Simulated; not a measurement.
# Ti₃InC: a line through a two-coordinate scan

One line of a two-coordinate grid on Ti3InC (Pm-3m, No. 221; 5 atoms in the cell): volume per atom is varied, at c/a of the conventional cell = 0.941.

Program: an electronic-structure code. Level of theory: DFT PBEsol, scalar-relativistic, plane waves, PAW. These are calculated values, not measurements.

19 further runs of the same task are left out: 1 that didn't finish, 18 set aside as unsound or not needed.

## (1) The system as given

The structure is cubic, space group Pm-3m (No. 221). The conventional cell has a = 4.199 Å, b = 4.199 Å, c = 4.199 Å, α = 90.00°, β = 90.00°, γ = 90.00°. Ti (site symmetry 4/mmm) is surrounded by 2 C at 2.10 Å. In (site symmetry m-3m) has 12 Ti at 2.97 Å as nearest neighbours. C (site symmetry m-3m) has 6 Ti at 2.10 Å as nearest neighbours.

Coordinates:

```cif
data_structure
_symmetry_space_group_name_H-M 'P 1'
_symmetry_Int_Tables_number 1
_cell_length_a 4.1989
_cell_length_b 4.1989
_cell_length_c 4.1989
_cell_angle_alpha 90.000
_cell_angle_beta 90.000
_cell_angle_gamma 90.000
_cell_volume 74.03
loop_
_atom_site_label
_atom_site_type_symbol
_atom_site_fract_x
_atom_site_fract_y
_atom_site_fract_z
_atom_site_occupancy
Ti1 Ti 0.50000 0.50000 0.00000 1
Ti2 Ti 0.50000 0.00000 0.50000 1
Ti3 Ti 0.00000 0.50000 0.50000 1
In1 In 0.00000 0.00000 0.00000 1
C1 C 0.50000 0.50000 0.50000 1
```

It goes back to an entry of the Materials Project, which need not be the stable form.

It is the result of an earlier relaxation at this level (volume 14.81 Å³/atom; gap on the mesh: none (metal)).

## (2) What is varied

The energy is mapped over volume and the cell's shape.

First coordinate, volume per atom: 7 values from 13.03 to 16.58 Å³. Second coordinate, c/a of the conventional cell: 7 values from 0.834 to 1.200.

Nothing else is relaxed (symmetry fixes all fractional coordinates). Energies count from the relaxed crystal. Points are written as (first, second).

## (3) Point (13.03 Å³, 0.941)

Contents of input.yaml:

```yaml
crystal:
  lattice:
    - [4.1059636949, 0.0, 0.0]
    - [0.0, 4.1059636949, 0.0]
    - [0.0, 0.0, 3.8641224333]
  atoms:
    - { symbol: Ti, position: [0.5, 0.5, 0.0] }
    - { symbol: Ti, position: [0.5, 0.0, 0.5] }
    - { symbol: Ti, position: [0.0, 0.5, 0.5] }
    - { symbol: In, position: [0.0, 0.0, 0.0] }
    - { symbol: C, position: [0.5, 0.5, 0.5] }
basis:
  ecutwfc: 520.0
kpoints:
  mp_grid: { grid: [10, 10, 10] }
hamiltonian:
  xc: pbesol
  pseudopotentials: { kind: paw }
scf:
  occupations: { method: gaussian, width: 0.15 }
output:
  forces: true
  stress: true
  eigenvalues: true
```

Command:

```console
$ dft run input.yaml --threads 2 --pin off --max-ram 4096MiB --backend cpu --events-out ev --progress --plain --runs-dir out
```

Standard output (excerpt; [...] marks lines left out):

```text
Warning: RAYON_NUM_THREADS=2 ignored (pool sized by the plan → 2); use --threads N
[...]
Pseudopotentials: kind: paw
Pseudopotential: Ti, paw, valence charge 12, recommended cutoff 420 eV (normal), Ti.paw
Pseudopotential: In, paw, valence charge 13, recommended cutoff 420 eV (normal), In.paw
Pseudopotential: C, paw, valence charge 4, recommended cutoff 420 eV (normal), C.paw
Functional definition: PBEsol
[...]
Crystal: 5 atoms, lattice volume = 65.145 Å³
Basis set: ecut = 520 eV, 1767 PW (Γ), exchange–correlation on 64×64×60 points (8 copies of the dense FFT grid, shifted against one another)
Bands: 32, of which v1, the nominal top of the filled ones, is band 27 counted from 1 (26 counted from 0)
Symmetry: 16 space group operations
Space group: P4/mmm (ITA 123), of the structure as read, at distance tolerance 4.0e-5 Å
k-points: 126 of 1000
[...]
SCF iter   1: F=—  HF=-13196.138895 eV  |F-HF|=—  |Δ(HF+E_count)|=         —  Δρ=1.16e-2  dr2=1.33e-1  ethr=1.77e-3  ⟨swp⟩=5.0  Hψ=15942  notcnv=0
[...]
SCF iter   7: F=-13196.106251 eV  HF=-13196.106251 eV  |F-HF|=9.31e-9  |Δ(HF+E_count)|=   3.52e-8  Δρ=3.76e-6  dr2=1.26e-8  ethr=1.89e-10  ⟨swp⟩=6.4  Hψ=14783  notcnv=0
[...]
SCF converged after 7 iterations
Free energy (F): -13196.106251 eV
[...]
E sigma→0 (E₀):  -13196.087534 eV
Entropy (-TS):   -0.037434 eV (-7.487 meV/atom)
Fermi energy:    16.419069 eV
[...]
--- Forces (eV/Å), atoms counted from 1 ---
  atom   1  Ti     0.00000000     0.00000000     0.00000000
  atom   2  Ti    -0.00000000     0.00000000     0.00000000
  atom   3  Ti     0.00000000    -0.00000000     0.00000000
  atom   4  In    -0.00000000    -0.00000000     0.00000000
  atom   5  C      0.00000000     0.00000000     0.00000000
[...]
--- Stress (GPa, compression-positive) ---
       19.844723       0.000000       0.000000
        0.000000      19.844723       0.000000
        0.000000       0.000000      42.390654
  P = ⅓ Tr σ = 27.3600 GPa (273.600 kbar)
--- Band table (eV; the first three rows and the last of 126) ---
[...]
```

Run time: 18 s. Hardware: 2 threads of Arm Neoverse N1, shared host; peak memory 0.55 GiB.

On the map this point reads 169 meV/atom.

## (4) Point (13.62 Å³, 0.941)

Edit input.yaml of step 3 so:

```diff
@@ -2,5 +2,5 @@
   lattice:
-    - [4.1059636949, 0.0, 0.0]
-    - [0.0, 4.1059636949, 0.0]
-    - [0.0, 0.0, 3.8641224333]
+    - [4.1673345722, 0.0, 0.0]
+    - [0.0, 4.1673345722, 0.0]
+    - [0.0, 0.0, 3.9218785659]
   atoms:
```

Command:

```console
$ dft run input.yaml --threads 2 --pin off --max-ram 4096MiB --backend cpu --events-out ev --progress --plain --runs-dir out
```

Standard output (excerpt; [...] marks lines left out):

```text
[...]
SCF converged after 7 iterations
Free energy (F): -13196.509411 eV
[...]
E sigma→0 (E₀):  -13196.489766 eV
Entropy (-TS):   -0.039290 eV (-7.858 meV/atom)
Fermi energy:    15.621434 eV
[...]
--- Forces (eV/Å), atoms counted from 1 ---
  atom   1  Ti     0.00000000     0.00000000     0.00000000
  atom   2  Ti     0.00000000    -0.00000000     0.00000000
  atom   3  Ti     0.00000000     0.00000000     0.00000000
  atom   4  In     0.00000000    -0.00000000     0.00000000
  atom   5  C     -0.00000000     0.00000000     0.00000000
[...]
--- Stress (GPa, compression-positive) ---
        9.977838       0.000000       0.000000
        0.000000       9.977838       0.000000
        0.000000       0.000000      29.799793
  P = ⅓ Tr σ = 16.5852 GPa (165.852 kbar)
--- Band table (eV; the first three rows and the last of 126) ---
[...]
```

Wall time 19 s (2 threads of Arm Neoverse N1, shared host); peak memory 0.56 GiB.

That is 88 meV/atom from the zero.

## (5) The run at (14.21 Å³, 0.941)

Edit input.yaml of step 4 so:

```diff
@@ -2,5 +2,5 @@
   lattice:
-    - [4.1673345722, 0.0, 0.0]
-    - [0.0, 4.1673345722, 0.0]
-    - [0.0, 0.0, 3.9218785659]
+    - [4.2268501093, 0.0, 0.0]
+    - [0.0, 4.2268501093, 0.0]
+    - [0.0, 0.0, 3.9778886379]
   atoms:
```

Command:

```console
$ dft run input.yaml --threads 2 --pin off --max-ram 4096MiB --backend cpu --events-out ev --progress --plain --runs-dir out
```

Standard output (excerpt; [...] marks lines left out):

```text
[...]
SCF converged after 7 iterations
Free energy (F): -13196.732284 eV
[...]
E sigma→0 (E₀):  -13196.711632 eV
Entropy (-TS):   -0.041304 eV (-8.261 meV/atom)
Fermi energy:    14.885333 eV
[...]
--- Forces (eV/Å), atoms counted from 1 ---
  atom   1  Ti     0.00000000    -0.00000000     0.00000000
  atom   2  Ti     0.00000000     0.00000000     0.00000000
  atom   3  Ti     0.00000000     0.00000000     0.00000000
  atom   4  In    -0.00000000     0.00000000     0.00000000
  atom   5  C      0.00000000     0.00000000     0.00000000
[...]
--- Stress (GPa, compression-positive) ---
        2.040732       0.000000       0.000000
        0.000000       2.040732       0.000000
        0.000000       0.000000      19.447085
  P = ⅓ Tr σ = 7.8428 GPa (78.428 kbar)
--- Band table (eV; the first three rows and the last of 126) ---
[...]
```

It took 20 s on 2 threads of Arm Neoverse N1, shared host; peak memory 0.57 GiB.

That is 44 meV/atom from the zero.

## (6) Variant: occupations.method methfessel_paxton, occupations.width 0.1

Edit input.yaml of step 5 so:

```diff
@@ -19,6 +19,6 @@
 scf:
-  occupations: { method: gaussian, width: 0.15 }
+  occupations: { method: methfessel_paxton, width: 0.1 }
 output:
   forces: true
+  eigenvalues: true
   stress: true
-  eigenvalues: true
```

Command:

```console
$ dft run input.yaml --threads 2 --pin off --max-ram 4096MiB --backend cpu --events-out ev --progress --plain --runs-dir out
```

Standard output (excerpt; [...] marks lines left out):

```text
Warning: RAYON_NUM_THREADS=2 ignored (pool sized by the plan → 2); use --threads N
[...]
Pseudopotentials: kind: paw
Pseudopotential: Ti, paw, valence charge 12, recommended cutoff 420 eV (normal), Ti.paw
Pseudopotential: In, paw, valence charge 13, recommended cutoff 420 eV (normal), In.paw
Pseudopotential: C, paw, valence charge 4, recommended cutoff 420 eV (normal), C.paw
Functional definition: PBEsol
[...]
Crystal: 5 atoms, lattice volume = 71.070 Å³
Basis set: ecut = 520 eV, 1895 PW (Γ), exchange–correlation on 64×64×60 points (8 copies of the dense FFT grid, shifted against one another)
Bands: 32, of which v1, the nominal top of the filled ones, is band 27 counted from 1 (26 counted from 0)
Symmetry: 16 space group operations
Space group: P4/mmm (ITA 123), of the structure as read, at distance tolerance 4.1e-5 Å
k-points: 126 of 1000
[...]
SCF converged after 7 iterations
Stability not checked: this state was not tested for a lower state beside it, because cold or Methfessel-Paxton smearing, or corrected tetrahedra, fill the levels in a way that the test cannot read (fill_not_monotonic; see scf.lower_state_search)
Free energy (F): -13196.711501 eV
[...]
E sigma→0 (E₀):  -13196.711484 eV
Entropy (-TS):   -0.000065 eV (-0.013 meV/atom)
Fermi energy:    14.886046 eV
[...]
--- Forces (eV/Å), atoms counted from 1 ---
  atom   1  Ti     0.00000000     0.00000000     0.00000000
  atom   2  Ti     0.00000000     0.00000000     0.00000000
  atom   3  Ti     0.00000000    -0.00000000     0.00000000
  atom   4  In    -0.00000000    -0.00000000     0.00000000
  atom   5  C      0.00000000     0.00000000     0.00000000
[...]
--- Stress (GPa, compression-positive) ---
        1.843467       0.000000       0.000000
        0.000000       1.843467       0.000000
        0.000000       0.000000      19.669466
  P = ⅓ Tr σ = 7.7855 GPa (77.855 kbar)
--- Band table (eV; the first three rows and the last of 126) ---
[...]
```

It took 21 s on 2 threads of Arm Neoverse N1, shared host; peak memory 0.57 GiB.

| run | ending | energy change | pressure (GPa) | gap (eV) | force (eV/Å) | cycles | time |
| --- | --- | --- | --- | --- | --- | --- | --- |
| step 5 | converged | 0 | 7.8 | 0.00 | 0.00 | 7 | 20 s |
| variant | converged | 0.0 meV/atom (σ→0) | 7.8 | 0.00 | 0.00 | 7 | 21 s |

Changing the smearing hardly moves the energy: 0.0 meV/atom.

## (7) Point (14.81 Å³, 0.941)

Edit input.yaml of step 5 so:

```diff
@@ -2,5 +2,5 @@
   lattice:
-    - [4.2268501093, 0.0, 0.0]
-    - [0.0, 4.2268501093, 0.0]
-    - [0.0, 0.0, 3.9778886379]
+    - [4.2847493678, 0.0, 0.0]
+    - [0.0, 4.2847493678, 0.0]
+    - [0.0, 0.0, 4.0323776301]
   atoms:
```

Command:

```console
$ dft run input.yaml --threads 2 --pin off --max-ram 4096MiB --backend cpu --events-out ev --progress --plain --runs-dir out
```

Standard output (excerpt; [...] marks lines left out):

```text
[...]
SCF converged after 7 iterations
Free energy (F): -13196.809187 eV
[...]
E sigma→0 (E₀):  -13196.787461 eV
Entropy (-TS):   -0.043452 eV (-8.690 meV/atom)
Fermi energy:    14.202605 eV
[...]
--- Forces (eV/Å), atoms counted from 1 ---
  atom   1  Ti     0.00000000    -0.00000000    -0.00000000
  atom   2  Ti     0.00000000    -0.00000000    -0.00000000
  atom   3  Ti     0.00000000     0.00000000     0.00000000
  atom   4  In     0.00000000     0.00000000     0.00000000
  atom   5  C     -0.00000000    -0.00000000    -0.00000000
[...]
--- Stress (GPa, compression-positive) ---
       -4.363928      -0.000000      -0.000000
       -0.000000      -4.363928       0.000000
       -0.000000       0.000000      10.899566
  P = ⅓ Tr σ = 0.7239 GPa (7.239 kbar)
--- Band table (eV; the first three rows and the last of 126) ---
[...]
```

Run time: 21 s. Hardware: 2 threads of Arm Neoverse N1, shared host; peak memory 0.58 GiB.

That is 28 meV/atom from the zero.

## (8) The run at (15.40 Å³, 0.941)

Edit input.yaml of step 7 so:

```diff
@@ -2,5 +2,5 @@
   lattice:
-    - [4.2847493678, 0.0, 0.0]
-    - [0.0, 4.2847493678, 0.0]
-    - [0.0, 0.0, 4.0323776301]
+    - [4.3410972532, 0.0, 0.0]
+    - [0.0, 4.3410972532, 0.0]
+    - [0.0, 0.0, 4.085406625]
   atoms:
```

Command:

```console
$ dft run input.yaml --threads 2 --pin off --max-ram 4096MiB --backend cpu --events-out ev --progress --plain --runs-dir out
```

Standard output (excerpt; [...] marks lines left out):

```text
Warning: RAYON_NUM_THREADS=2 ignored (pool sized by the plan → 2); use --threads N
[...]
Pseudopotentials: kind: paw
Pseudopotential: Ti, paw, valence charge 12, recommended cutoff 420 eV (normal), Ti.paw
Pseudopotential: In, paw, valence charge 13, recommended cutoff 420 eV (normal), In.paw
Pseudopotential: C, paw, valence charge 4, recommended cutoff 420 eV (normal), C.paw
Functional definition: PBEsol
[...]
Crystal: 5 atoms, lattice volume = 76.990 Å³
Basis set: ecut = 520 eV, 2043 PW (Γ), exchange–correlation on 72×72×64 points (8 copies of the dense FFT grid, shifted against one another)
Bands: 32, of which v1, the nominal top of the filled ones, is band 27 counted from 1 (26 counted from 0)
Symmetry: 16 space group operations
Space group: P4/mmm (ITA 123), of the structure as read, at distance tolerance 4.3e-5 Å
k-points: 126 of 1000
[...]
SCF iter   1: F=—  HF=-13196.791670 eV  |F-HF|=—  |Δ(HF+E_count)|=         —  Δρ=9.22e-3  dr2=9.68e-2  ethr=1.77e-3  ⟨swp⟩=4.7  Hψ=15902  notcnv=0
[...]
SCF iter   7: F=-13196.767196 eV  HF=-13196.767196 eV  |F-HF|=2.30e-8  |Δ(HF+E_count)|=   6.79e-8  Δρ=6.30e-6  dr2=3.89e-8  ethr=1.89e-10  ⟨swp⟩=6.6  Hψ=15340  notcnv=0
[...]
SCF converged after 7 iterations
Free energy (F): -13196.767196 eV
[...]
E sigma→0 (E₀):  -13196.744341 eV
Entropy (-TS):   -0.045709 eV (-9.142 meV/atom)
Fermi energy:    13.568078 eV
[...]
--- Forces (eV/Å), atoms counted from 1 ---
  atom   1  Ti     0.00000000    -0.00000000     0.00000000
  atom   2  Ti    -0.00000000     0.00000000     0.00000000
  atom   3  Ti     0.00000000    -0.00000000     0.00000000
  atom   4  In    -0.00000000     0.00000000     0.00000000
  atom   5  C     -0.00000000    -0.00000000     0.00000000
[...]
--- Stress (GPa, compression-positive) ---
       -9.527928       0.000000       0.000000
        0.000000      -9.527928       0.000000
        0.000000       0.000000       3.837884
  P = ⅓ Tr σ = -5.0727 GPa (-50.727 kbar)
--- Band table (eV; the first three rows and the last of 126) ---
[...]
```

Wall time 23 s (2 threads of Arm Neoverse N1, shared host); peak memory 0.6 GiB.

Energy on the map's scale: 37 meV/atom.

## (9) Point (15.99 Å³, 0.941)

Edit input.yaml of step 8 so:

```diff
@@ -2,5 +2,5 @@
   lattice:
-    - [4.3410972532, 0.0, 0.0]
-    - [0.0, 4.3410972532, 0.0]
-    - [0.0, 0.0, 4.085406625]
+    - [4.3961241769, 0.0, 0.0]
+    - [0.0, 4.3961241769, 0.0]
+    - [0.0, 0.0, 4.1371924629]
   atoms:
```

Command:

```console
$ dft run input.yaml --threads 2 --pin off --max-ram 4096MiB --backend cpu --events-out ev --progress --plain --runs-dir out
```

Standard output (excerpt; [...] marks lines left out):

```text
Warning: RAYON_NUM_THREADS=2 ignored (pool sized by the plan → 2); use --threads N
[...]
Pseudopotentials: kind: paw
Pseudopotential: Ti, paw, valence charge 12, recommended cutoff 420 eV (normal), Ti.paw
Pseudopotential: In, paw, valence charge 13, recommended cutoff 420 eV (normal), In.paw
Pseudopotential: C, paw, valence charge 4, recommended cutoff 420 eV (normal), C.paw
Functional definition: PBEsol
[...]
Crystal: 5 atoms, lattice volume = 79.955 Å³
Basis set: ecut = 520 eV, 2163 PW (Γ), exchange–correlation on 72×72×64 points (8 copies of the dense FFT grid, shifted against one another)
Bands: 32, of which v1, the nominal top of the filled ones, is band 27 counted from 1 (26 counted from 0)
Symmetry: 16 space group operations
Space group: P4/mmm (ITA 123), of the structure as read, at distance tolerance 4.3e-5 Å
k-points: 126 of 1000
[...]
SCF iter   1: F=—  HF=-13196.650810 eV  |F-HF|=—  |Δ(HF+E_count)|=         —  Δρ=8.96e-3  dr2=9.32e-2  ethr=1.77e-3  ⟨swp⟩=4.7  Hψ=15884  notcnv=0
[...]
SCF iter   7: F=-13196.628062 eV  HF=-13196.628062 eV  |F-HF|=2.21e-8  |Δ(HF+E_count)|=   7.62e-8  Δρ=6.29e-6  dr2=4.04e-8  ethr=1.89e-10  ⟨swp⟩=6.7  Hψ=15502  notcnv=0
[...]
SCF converged after 7 iterations
Free energy (F): -13196.628062 eV
[...]
E sigma→0 (E₀):  -13196.604028 eV
Entropy (-TS):   -0.048068 eV (-9.614 meV/atom)
Fermi energy:    12.975438 eV
[...]
--- Forces (eV/Å), atoms counted from 1 ---
  atom   1  Ti    -0.00000000    -0.00000000    -0.00000000
  atom   2  Ti     0.00000000    -0.00000000    -0.00000000
  atom   3  Ti     0.00000000     0.00000000     0.00000000
  atom   4  In     0.00000000     0.00000000     0.00000000
  atom   5  C     -0.00000000    -0.00000000    -0.00000000
[...]
--- Stress (GPa, compression-positive) ---
      -13.695312      -0.000000      -0.000000
       -0.000000     -13.695312       0.000000
       -0.000000       0.000000      -2.013363
  P = ⅓ Tr σ = -9.8013 GPa (-98.013 kbar)
--- Band table (eV; the first three rows and the last of 126) ---
[...]
```

Wall time 23 s (2 threads of Arm Neoverse N1, shared host); peak memory 0.61 GiB.

Energy on the map's scale: 64 meV/atom.

## (10) Point (16.58 Å³, 0.941)

Edit input.yaml of step 9 so:

```diff
@@ -2,5 +2,5 @@
   lattice:
-    - [4.3961241769, 0.0, 0.0]
-    - [0.0, 4.3961241769, 0.0]
-    - [0.0, 0.0, 4.1371924629]
+    - [4.4497175426, 0.0, 0.0]
+    - [0.0, 4.4497175426, 0.0]
+    - [0.0, 0.0, 4.1876291794]
   atoms:
```

Command:

```console
$ dft run input.yaml --threads 2 --pin off --max-ram 4096MiB --backend cpu --events-out ev --progress --plain --runs-dir out
```

Standard output (excerpt; [...] marks lines left out):

```text
[...]
SCF converged after 7 iterations
Free energy (F): -13196.410305 eV
[...]
E sigma→0 (E₀):  -13196.385050 eV
Entropy (-TS):   -0.050511 eV (-10.102 meV/atom)
Fermi energy:    12.422613 eV
[...]
--- Forces (eV/Å), atoms counted from 1 ---
  atom   1  Ti     0.00000000    -0.00000000     0.00000000
  atom   2  Ti    -0.00000000     0.00000000     0.00000000
  atom   3  Ti     0.00000000    -0.00000000     0.00000000
  atom   4  In    -0.00000000     0.00000000     0.00000000
  atom   5  C      0.00000000     0.00000000     0.00000000
[...]
--- Stress (GPa, compression-positive) ---
      -17.036273       0.000000       0.000000
        0.000000     -17.036273       0.000000
        0.000000       0.000000      -6.843286
  P = ⅓ Tr σ = -13.6386 GPa (-136.386 kbar)
--- Band table (eV; the first three rows and the last of 126) ---
[...]
```

Run time: 24 s. Hardware: 2 threads of Arm Neoverse N1, shared host; peak memory 0.62 GiB.

That is 108 meV/atom from the zero.

## (11) The line in numbers

| volume per atom (Å³) | step | energy (meV/atom) | slope (meV/atom per Å³) | pressure (GPa) |
| --- | --- | --- | --- | --- |
| 13.03 | 3 | 169 | −171 | 27.4 |
| 13.62 | 4 | 88 | −104 | 16.6 |
| 14.21 | 5 | 44 | −49 | 7.8 |
| 14.81 | 7 | 28 | −5 | 0.7 |
| 15.40 | 8 | 37 | 32 | −5.1 |
| 15.99 | 9 | 64 | 61 | −9.8 |
| 16.58 | 10 | 108 | 85 | −13.6 |

Energies count from the relaxed crystal. Slopes come from the forces (and the stress, where the cell changes), not from differences of energies.

| run | outcome |
| --- | --- |
| step 6, run with occupations.method methfessel_paxton, occupations.width 0.1 (against step 5) | 0.0 meV/atom |

Along the line the energy is lowest at 14.81 Å³, 28 meV/atom from the zero. A fit to energies and slopes at the lowest point and its two neighbours puts the minimum at 14.874 Å³, with a curvature of about 66 meV/atom per (Å³)². V·d²E/dV² there is about 160 GPa, a bulk modulus under this line's constraint. The well is lopsided: two grid steps out, the energy rises by 60 meV/atom towards smaller values and 36 meV/atom towards larger ones. The highest point computed, at 13.03 Å³, lies 141 meV/atom above the lowest. This is one cut through a surface in two coordinates; the map's lowest point lies off it.
